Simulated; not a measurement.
# Ni3Ge: a line through an energy map, part 2 of 2

How does the energy of Ni3Ge (Pm-3m, No. 221; 4 atoms in the cell) vary with total spin moment of the cell, held fixed, at volume per atom = 9.90 Å³?

DFT PBE, scalar-relativistic, plane waves, PAW. Earlier steps stand in the parts before.

## Step 10: The run at (9.90 Å³, 2.4 μB)

Contents of input.yaml:

```yaml
crystal:
  lattice:
    - [3.408972839, 0.0, 0.0]
    - [0.0, 3.408972839, 0.0]
    - [0.0, 0.0, 3.408972839]
  atoms:
    - { symbol: Ni, position: [0.5, 0.0, 0.5], spin: 0.8 }
    - { symbol: Ni, position: [0.0, 0.5, 0.5], spin: 0.8 }
    - { symbol: Ni, position: [0.5, 0.5, 0.0], spin: 0.8 }
    - { symbol: Ge, position: [0.0, 0.0, 0.0] }
basis:
  ecutwfc: 520.0
kpoints:
  mp_grid: { grid: [12, 12, 12] }
hamiltonian:
  xc: pbe
scf:
  occupations: { method: gaussian, width: 0.15 }
  lower_state_search: "off"
output:
  forces: true
  stress: true
  eigenvalues: true
  populations: true
magnetization:
  spin_polarized: true
  initial_magnetization: 2.4
  spin_locking: { lock_magnetization: hard }
```

The run is started by

```console
dft run input.yaml --threads 4 --pin off --max-ram 8192MiB --backend cpu --events-out ev --progress --plain --runs-dir out
```

Log (excerpt; [...] marks lines left out):

```text
Warning: output.stress: scf.convergence.dr2_threshold = 1e-7 eV (the SCF's general default) is looser than the 4e-10 eV advised for a printed stress (1e-10 eV for each atom of the cell: 4). What an SCF threshold leaves in a stress goes as its square root, and in the free energy as the [...]
Warning: RAYON_NUM_THREADS=4 ignored (pool sized by the plan → 4); use --threads N
[...]
Pseudopotentials: kind: paw
Pseudopotential: Ni, paw, valence charge 18, recommended cutoff 420 eV (normal), Ni.paw
Pseudopotential: Ge, paw, valence charge 14, recommended cutoff 420 eV (normal), Ge.paw
Functional definition: PBE
[...]
Crystal: 4 atoms, lattice volume = 39.616 Å³
Basis set: ecut = 520 eV, 1045 PW (Γ), exchange–correlation on 54×54×54 points (8 copies of the dense FFT grid, shifted against one another)
Bands: 43, of which v1, the nominal top of the filled ones, is band 34 counted from 1 (33 counted from 0)
Symmetry: 48 space group operations
Space group: Pm-3m (ITA 221), of the structure as read, at distance tolerance 3.4e-5 Å
[...]
Per-site moments (μB) at R_I (Å): [(0.7529123081252862, 0.9943344721767833), (0.7529123081252859, 0.9943344721767833), (0.7529123081252853, 0.9943344721767833), (0.0828717414718384, 0.9943344721767833)]
Free energy (F): -21813.747483 eV
[...]
E sigma→0 (E₀):  -21813.732190 eV
Entropy (-TS):   -0.030586 eV (-7.647 meV/atom)
Fermi energy:    21.576261 (↑ 22.349290, ↓ 20.803232) eV
[...]
--- Forces (eV/Å), atoms counted from 1 ---
  atom   1  Ni     0.00000000    -0.00000000     0.00000000
  atom   2  Ni     0.00000000    -0.00000000    -0.00000000
  atom   3  Ni     0.00000000    -0.00000000     0.00000000
  atom   4  Ge    -0.00000000     0.00000000     0.00000000
[...]
--- Stress (GPa, compression-positive) ---
       46.275749       0.000000       0.000000
        0.000000      46.275749       0.000000
       -0.000000       0.000000      46.275749
  P = ⅓ Tr σ = 46.2757 GPa (462.757 kbar)
--- Band table (eV; the first three rows and the last of 168) ---
[...]
--- Löwdin populations: 4 sites ---
  site symbol       q [e]    m [muB]
     0     Ni     17.5693     0.7062
     1     Ni     17.5693     0.7062
     2     Ni     17.5693     0.7062
     3     Ge     14.6800     0.2934
  spilling = 0.009003 (of n_electrons = 68.000000)
```

Run time: 6 s. Hardware: 4 threads of Intel Xeon Platinum 8488C (Sapphire Rapids), shared host; peak memory 0.61 GiB.

## Step 11: Point (9.90 Å³, 2.7 μB)

Contents of input.yaml:

```yaml
crystal:
  lattice:
    - [3.408972839, 0.0, 0.0]
    - [0.0, 3.408972839, 0.0]
    - [0.0, 0.0, 3.408972839]
  atoms:
    - { symbol: Ni, position: [0.5, 0.0, 0.5], spin: 0.9 }
    - { symbol: Ni, position: [0.0, 0.5, 0.5], spin: 0.9 }
    - { symbol: Ni, position: [0.5, 0.5, 0.0], spin: 0.9 }
    - { symbol: Ge, position: [0.0, 0.0, 0.0] }
basis:
  ecutwfc: 520.0
kpoints:
  mp_grid: { grid: [12, 12, 12] }
hamiltonian:
  xc: pbe
scf:
  occupations: { method: gaussian, width: 0.15 }
  lower_state_search: "off"
output:
  forces: true
  stress: true
  eigenvalues: true
  populations: true
magnetization:
  spin_polarized: true
  initial_magnetization: 2.7
  spin_locking: { lock_magnetization: hard }
```

The run is started by

```console
dft run input.yaml --threads 4 --pin off --max-ram 8192MiB --backend cpu --events-out ev --progress --plain --runs-dir out
```

Log (excerpt; [...] marks lines left out):

```text
Warning: output.stress: scf.convergence.dr2_threshold = 1e-7 eV (the SCF's general default) is looser than the 4e-10 eV advised for a printed stress (1e-10 eV for each atom of the cell: 4). What an SCF threshold leaves in a stress goes as its square root, and in the free energy as the [...]
Warning: RAYON_NUM_THREADS=4 ignored (pool sized by the plan → 4); use --threads N
[...]
[... 4 set-up lines as earlier in the session ...]
[...]
Crystal: 4 atoms, lattice volume = 39.616 Å³
Basis set: ecut = 520 eV, 1045 PW (Γ), exchange–correlation on 54×54×54 points (8 copies of the dense FFT grid, shifted against one another)
Bands: 43, of which v1, the nominal top of the filled ones, is band 34 counted from 1 (33 counted from 0)
[... 2 set-up lines as earlier in the session ...]
[...]
Per-site moments (μB) at R_I (Å): [(0.8296823468045653, 0.9943344721767833), (0.829682346804565, 0.9943344721767833), (0.8296823468045651, 0.9943344721767833), (0.10982449475601412, 0.9943344721767833)]
Free energy (F): -21813.492810 eV
[...]
E sigma→0 (E₀):  -21813.475685 eV
Entropy (-TS):   -0.034249 eV (-8.562 meV/atom)
Fermi energy:    21.675578 (↑ 22.609672, ↓ 20.741484) eV
[...]
--- Forces (eV/Å), atoms counted from 1 ---
  atom   1  Ni     0.00000000    -0.00000000     0.00000000
  atom   2  Ni     0.00000000    -0.00000000    -0.00000000
  atom   3  Ni     0.00000000     0.00000000    -0.00000000
  atom   4  Ge    -0.00000000     0.00000000    -0.00000000
[...]
--- Stress (GPa, compression-positive) ---
       47.929089       0.000000       0.000000
       -0.000000      47.929089       0.000000
        0.000000       0.000000      47.929089
  P = ⅓ Tr σ = 47.9291 GPa (479.291 kbar)
--- Band table (eV; the first three rows and the last of 168) ---
[...]
--- Löwdin populations: 4 sites ---
  site symbol       q [e]    m [muB]
     0     Ni     17.5570     0.7743
     1     Ni     17.5570     0.7743
     2     Ni     17.5570     0.7743
     3     Ge     14.7155     0.3738
  spilling = 0.009022 (of n_electrons = 68.000000)
```

Run time: 5.9 s. Hardware: 4 threads of Intel Xeon Platinum 8488C (Sapphire Rapids), shared host; peak memory 0.61 GiB.

## Step 12: Point (9.90 Å³, 3.0 μB)

Contents of input.yaml:

```yaml
crystal:
  lattice:
    - [3.408972839, 0.0, 0.0]
    - [0.0, 3.408972839, 0.0]
    - [0.0, 0.0, 3.408972839]
  atoms:
    - { symbol: Ni, position: [0.5, 0.0, 0.5], spin: 1.0 }
    - { symbol: Ni, position: [0.0, 0.5, 0.5], spin: 1.0 }
    - { symbol: Ni, position: [0.5, 0.5, 0.0], spin: 1.0 }
    - { symbol: Ge, position: [0.0, 0.0, 0.0] }
basis:
  ecutwfc: 520.0
kpoints:
  mp_grid: { grid: [12, 12, 12] }
hamiltonian:
  xc: pbe
scf:
  occupations: { method: gaussian, width: 0.15 }
  lower_state_search: "off"
output:
  forces: true
  stress: true
  eigenvalues: true
  populations: true
magnetization:
  spin_polarized: true
  initial_magnetization: 3.0
  spin_locking: { lock_magnetization: hard }
```

The run is started by

```console
dft run input.yaml --threads 4 --pin off --max-ram 8192MiB --backend cpu --events-out ev --progress --plain --runs-dir out
```

Log (excerpt; [...] marks lines left out):

```text
[...]
SCF converged after 10 iterations
Stability checked in part: among states of this total moment the steps that led to this state did not find it unstable. No probe was made; neither looks for a lower state of another moment (fixed_total_moment; see scf.lower_state_search)
Magnetization: 3.0000 μB (35.5000 up, 32.5000 down)
Absolute magnetization: 3.0020 μB (∫|ρ↑−ρ↓|, with the PAW one-centre terms)
Spin contamination: 0.0105 ħ² per cell (⟨S²⟩ above its minimum at these occupations)
Per-site moments (μB) at R_I (Å): [(0.9043817453408134, 0.9943344721767833), (0.9043817453408132, 0.9943344721767833), (0.9043817453408116, 0.9943344721767833), (0.14013232076023213, 0.9943344721767833)]
Free energy (F): -21813.192810 eV
[...]
E sigma→0 (E₀):  -21813.173528 eV
Entropy (-TS):   -0.038564 eV (-9.641 meV/atom)
Fermi energy:    21.752548 (↑ 22.819813, ↓ 20.685283) eV
[...]
--- Forces (eV/Å), atoms counted from 1 ---
  atom   1  Ni    -0.00000000    -0.00000000     0.00000000
  atom   2  Ni     0.00000000    -0.00000000    -0.00000000
  atom   3  Ni    -0.00000000    -0.00000000     0.00000000
  atom   4  Ge    -0.00000000     0.00000000    -0.00000000
[...]
--- Stress (GPa, compression-positive) ---
       49.897685      -0.000000       0.000000
        0.000000      49.897685       0.000000
        0.000000       0.000000      49.897685
  P = ⅓ Tr σ = 49.8977 GPa (498.977 kbar)
--- Band table (eV; the first three rows and the last of 168) ---
[...]
--- Löwdin populations: 4 sites ---
  site symbol       q [e]    m [muB]
     0     Ni     17.5435     0.8400
     1     Ni     17.5435     0.8400
     2     Ni     17.5435     0.8400
     3     Ge     14.7545     0.4605
  spilling = 0.009045 (of n_electrons = 68.000000)
```

Run time: 6.6 s. Hardware: 4 threads of Intel Xeon Platinum 8488C (Sapphire Rapids), shared host; peak memory 0.6 GiB.

## Step 13: What came out

What follows sums up all 2 parts.

| total spin moment of the cell, held fixed (μB) | step | energy (meV/atom) | pressure (GPa) | absolute magnetic moment (μB per cell) |
| --- | --- | --- | --- | --- |
| 0.0 | 3 | 0 | 39.3 | 0.00 |
| 0.3 | 4 | 4.3 | 39.4 | 0.35 |
| 0.6 | 5 | 19 | 39.9 | 0.66 |
| 0.9 | 6 | 40 | 40.6 | 0.97 |
| 1.2 | 7 | 64 | 41.5 | 1.28 |
| 1.5 | – | 92 | 42.5 | 1.58 |
| 1.8 | 8 | 127 | 43.5 | 1.86 |
| 2.1 | 9 | 171 | 44.8 | 2.14 |
| 2.4 | 10 | 224 | 46.3 | 2.42 |
| 2.7 | 11 | 288 | 47.9 | 2.71 |
| 3.0 | 12 | 363 | 49.9 | 3.00 |

Energies count from the lowest point of the line. Rows without a step come from runs not printed here or follow by symmetry.

In words: The highest point computed, at 3.0 μB, lies 363 meV/atom above the lowest. This is one cut through a surface in two coordinates; the map's lowest point lies off it. 
